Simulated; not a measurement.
# Sn: response to strain

Aim: deform Sn (equal xx and yy strain of -1 %) and compute stress, forces and field gradients with LAPW, PAW and all-electron datasets made for the crystal.

Program: an electronic-structure code. Level of theory: DFT PBE, scalar-relativistic. These are calculated values, not measurements.

### 1 The starting structure

It takes space group I4/mmm (No. 139, tetragonal). Conventional cell: a = 3.182 Å, b = 3.182 Å, c = 5.831 Å, α = 90.00°, β = 90.00°, γ = 90.00°. Sn (site symmetry 4/mmm) has 4 Sn at 3.18 Å as nearest neighbours.

Coordinates:

```xyz
1
Lattice="-1.5908 1.5908 2.9156 1.5908 -1.5908 2.9156 1.5908 1.5908 -2.9156" Properties=species:S:1:pos:R:3 pbc="T T T"
Sn    0.0000    0.0000    0.0000
```

### 2 After the deformation

Space group I4/mmm before, I4/mmm after.

### 3 LAPW, all electrons

The input, input.yaml:

```yaml
crystal:
  lattice:
    - [-1.5748425, 1.5748425, 2.91565]
    - [1.5748425, -1.5748425, 2.91565]
    - [1.5748425, 1.5748425, -2.91565]
  atoms:
    - { symbol: Sn, position: [0.0, 0.0, 0.0] }
kpoints:
  mp_grid: { grid: [18, 18, 18] }
  band_path:
    path:
      - [0.0, 0.0, 0.0]
      - [0.0, 0.0, 0.5]
      - [0.25, 0.25, 0.25]
      - [0.0, 0.5, 0.0]
      - [0.0, 0.0, 0.0]
      - [0.5, 0.5, -0.5]
      - [0.3229362589, 0.6770637411, -0.3229362589]
      - [-0.3229362589, 0.3229362589, 0.3229362589]
      - [0.0, 0.0, 0.0]
    npoints: 5
scf:
  occupations: { method: fermi_dirac, width: 0.03 }
hamiltonian:
  xc: pbe
  pseudopotentials: { kind: all_electron, lapw: { basis_error: 0.001 } }
output:
  forces: true
  stress: true
  eigenvalues: true
```

Started as:

```console
$ dft run input.yaml --threads 1 --pin off --max-ram 3072MiB --backend cpu --events-out ev --progress --plain --runs-dir out
```

The program printed (excerpt; [...] marks lines left out):

```text
LAPW: plane waves up to 7.070 Å⁻¹, error target 1.0e-3 eV per atom; small_component_spin mean_spin; Sn in spheres of 1.575 Å, 22 of its electrons in bands, Dirac shells []
[...]
Pseudopotentials: kind: all_electron
Pseudopotential: Sn, LAPW, valence charge 22, Koelling and Harmon's equation, gaussian nucleus
Functional definition: PBE
[...]
Crystal: 1 atoms, lattice volume = 28.925 Å³
Basis set: ecut = 190.46502193519632 eV, 179 PW (Γ), FFT grids on a1+a3, a2+a3, a3, exchange–correlation at level 2
Bands: 15, of which v1, the nominal top of the filled ones, is band 11 counted from 1 (10 counted from 0)
Symmetry: 16 space group operations
Space group: I4/mmm (ITA 139), of the structure as read, at distance tolerance 3.1e-5 Å
k-points: 480 of 5832
[...]
SCF iter   1: F=—  HF=-168089.344279 eV  |F-HF|=—  |Δ(HF+E_count)|=         —  Δρ=7.47e-3  dr2=1.48e-2  ethr=6.68e-5  ⟨swp⟩=3.2  Hψ=50692  notcnv=0
[...]
SCF iter   7: F=-168089.331663 eV  HF=-168089.331663 eV  |F-HF|=1.04e-8  |Δ(HF+E_count)|=   2.63e-7  Δρ=1.37e-5  dr2=8.58e-8  ethr=4.88e-9  ⟨swp⟩=2.3  Hψ=20847  notcnv=0
[...]
NSCF: frozen V_eff on 41 k-points
SCF converged after 7 iterations
Free energy (F): -168089.331663 eV
[...]
E sigma→0 (E₀):  -168089.330887 eV
Entropy (-TS):   -0.001552 eV (-1.552 meV/atom)
Fermi energy:    12.753439 eV
[...]
--- Forces (eV/Å), atoms counted from 1 ---
  atom   1  Sn    -0.00000000     0.00000000     0.00000000
[...]
--- Stress (GPa, compression-positive) ---
        0.372990       0.000000       0.000000
        0.000000       0.372990      -0.000000
        0.000000      -0.000000      -3.052037
  P = ⅓ Tr σ = -0.7687 GPa (-7.687 kbar)
--- Band table (eV; the first three rows and the last of 480) ---
  k-point 0: bands = ["-116.7500", "-72.5536", "-72.5203", "-72.5203", "-8.9314", "-8.8375", "-8.7406", "-8.7406", "-8.6518", "2.0206", "18.4969", "20.1866", "20.1866", "23.1943", "23.8968"]
[...]
```

Run time: 38 s. Hardware: 1 thread of Arm Neoverse V1, shared host; peak memory 0.52 GiB.

Read from it: pressure -0.77 GPa; no gap.

### 4 PAW with frozen cores

The input, input.yaml:

```yaml
crystal:
  lattice:
    - [-1.5748425, 1.5748425, 2.91565]
    - [1.5748425, -1.5748425, 2.91565]
    - [1.5748425, 1.5748425, -2.91565]
  atoms:
    - { symbol: Sn, position: [0.0, 0.0, 0.0] }
kpoints:
  mp_grid: { grid: [18, 18, 18] }
scf:
  occupations: { method: fermi_dirac, width: 0.03 }
hamiltonian:
  xc: pbe
  pseudopotentials: { kind: paw }
output:
  forces: true
  stress: true
  eigenvalues: true
  efg: { contact_densities: true }
```

Started as:

```console
$ dft run input.yaml --threads 1 --pin off --max-ram 3072MiB --backend cpu --events-out ev --progress --plain --runs-dir out
```

The program printed (excerpt; [...] marks lines left out):

```text
Sn: output.efg is read without spin–orbit coupling, which moves field gradients at and beside such atoms by some per cent and up to a factor of two; PAW files take it under magnetization.noncollinear and magnetization.spin_orbit
[...]
Pseudopotentials: kind: paw
Pseudopotential: Sn, paw, valence charge 14, recommended cutoff 420 eV (normal)
[... 1 set-up line as earlier in the session ...]
[...]
Crystal: 1 atoms, lattice volume = 28.925 Å³
Basis set: ecut = 420 eV, 581 PW (Γ), exchange–correlation on 50×50×50 points (8 copies of the dense FFT grid, shifted against one another)
Bands: 11, of which v1, the nominal top of the filled ones, is band 7 counted from 1 (6 counted from 0)
[... 2 set-up lines as earlier in the session ...]
k-points: 480 of 5832
[...]
SCF converged after 6 iterations
Free energy (F): -6024.108910 eV
[...]
E sigma→0 (E₀):  -6024.108133 eV
Entropy (-TS):   -0.001553 eV (-1.553 meV/atom)
Fermi energy:    9.994317 eV
[...]
--- Forces (eV/Å), atoms counted from 1 ---
  atom   1  Sn     0.00000000     0.00000000     0.00000000
[...]
--- Stress (GPa, compression-positive) ---
        0.371971      -0.000000       0.000000
       -0.000000       0.371971      -0.000000
        0.000000       0.000000      -3.055400
  P = ⅓ Tr σ = -0.7705 GPa (-7.705 kbar)
--- PAW observables at the nuclei: V_zz in 10²¹ V/m², potentials from the cell's mean, atoms counted from 1 ---
  atom   1  Sn V_zz =    +9.092322   η = 0.0000   by run symmetry: allowed
            electrostatic potential = -8173.491849 V   contact ρ = 1236434.879859 e/Å³
--- Band table (eV; the first three rows and the last of 480) ---
  k-point 0: bands = ["-11.6870", "-11.5967", "-11.4988", "-11.4988", "-11.4072", "-0.7387", "15.7373", "17.4289", "17.4289", "20.4359", "21.1392"]
[...]
```

It took 10 s on 1 thread of Arm Neoverse V1, shared host; peak memory 0.44 GiB.

In short: pressure -0.77 GPa; no gap; Vzz Sn 9.09 (η = 0.00) (10²¹ V/m²).

### 5 Datasets made for this crystal

Changes to input.yaml since step 4:

```diff
@@ -13,3 +13,3 @@
   xc: pbe
-  pseudopotentials: { kind: paw }
+  pseudopotentials: { kind: all_electron, datasets: crystal }
 output:
```

Started as:

```console
$ dft run input.yaml --threads 1 --pin off --max-ram 3072MiB --backend cpu --events-out ev --progress --plain --runs-dir out
```

The program printed (excerpt; [...] marks lines left out):

```text
[...]
Sn: output.efg is read without spin–orbit coupling, which moves field gradients at and beside such atoms by some per cent and up to a factor of two; PAW files take it under magnetization.noncollinear and magnetization.spin_orbit
[...]
[... 1 set-up line as earlier in the session ...]
Pseudopotential: Sn, paw, valence charge 14, recommended cutoff 240 eV (normal), Koelling and Harmon's equation, gaussian nucleus
[... 1 set-up line as earlier in the session ...]
[...]
Crystal: 1 atoms, lattice volume = 28.925 Å³
Basis set: ecut = 240 eV, 251 PW (Γ), exchange–correlation on 40×40×40 points (8 copies of the dense FFT grid, shifted against one another)
Bands: 11, of which v1, the nominal top of the filled ones, is band 7 counted from 1 (6 counted from 0)
[... 2 set-up lines as earlier in the session ...]
k-points: 480 of 5832
[...]
In the spheres:  the bands' charges fall short by 9.0e-7 e at most (sound up to 1e-3)
Fermi energy:    12.753404 eV
[...]
  The terms above E_closure are by the made datasets' own strengths, without shells solved beside the bands.
--- Forces (eV/Å), atoms counted from 1 ---
  atom   1  Sn    -0.00000000    -0.00000000     0.00000000
[...]
--- Stress (GPa, compression-positive) ---
        0.372489       0.000000      -0.000000
        0.000000       0.372489      -0.000000
        0.000000       0.000000      -3.053709
  P = ⅓ Tr σ = -0.7696 GPa (-7.696 kbar)
--- PAW observables at the nuclei: V_zz in 10²¹ V/m², potentials from the cell's mean, atoms counted from 1 ---
  atom   1  Sn V_zz =    +9.252466   η = 0.0000   by run symmetry: allowed
            electrostatic potential = -8173.457681 V   contact ρ = 1236346.995750 e/Å³
--- Band table (eV; the first three rows and the last of 480) ---
  k-point 0: bands = ["-8.9320", "-8.8369", "-8.7403", "-8.7403", "-8.6524", "2.0206", "18.4971", "20.1865", "20.1865", "23.1942"]
[...]
```

Wall time 26 s (1 thread of Arm Neoverse V1, shared host); peak memory 0.54 GiB.

This run gives: pressure -0.77 GPa; no gap; Vzz Sn 9.25 (η = 0.00) (10²¹ V/m²).

### 6 Side by side

Stress (GPa, compression positive):

```
          method    xx    yy     zz    yz    xz    xy
            LAPW  0.37  0.37  -3.05  0.00  0.00  0.00
             PAW  0.37  0.37  -3.06  0.00  0.00  0.00
crystal datasets  0.37  0.37  -3.05  0.00  0.00  0.00
```

| method | pressure (GPa) | Vzz Sn (10²¹ V/m²) | SCF cycles, all passes |
| --- | --- | --- | --- |
| LAPW | -0.77 | – | 7 |
| PAW | -0.77 | 9.09 | 6 |
| crystal datasets | -0.77 | 9.25 | 8 |

### 7 Outcome

| quantity | value |
| --- | --- |
| pressure | LAPW -0.77, PAW -0.77, crystal datasets -0.77 GPa |
| largest shear or deviatoric stress (LAPW) | 2.28 GPa |

In words: The largest part of the stress beyond the pressure is 2.28 GPa in size, in the zz component. No run of the undeformed cell stands beside it, so the pressure holds what the given cell had before the change. PAW: stress within 0.01 GPa of LAPW. Crystal datasets: stress within 0.01 GPa of LAPW.
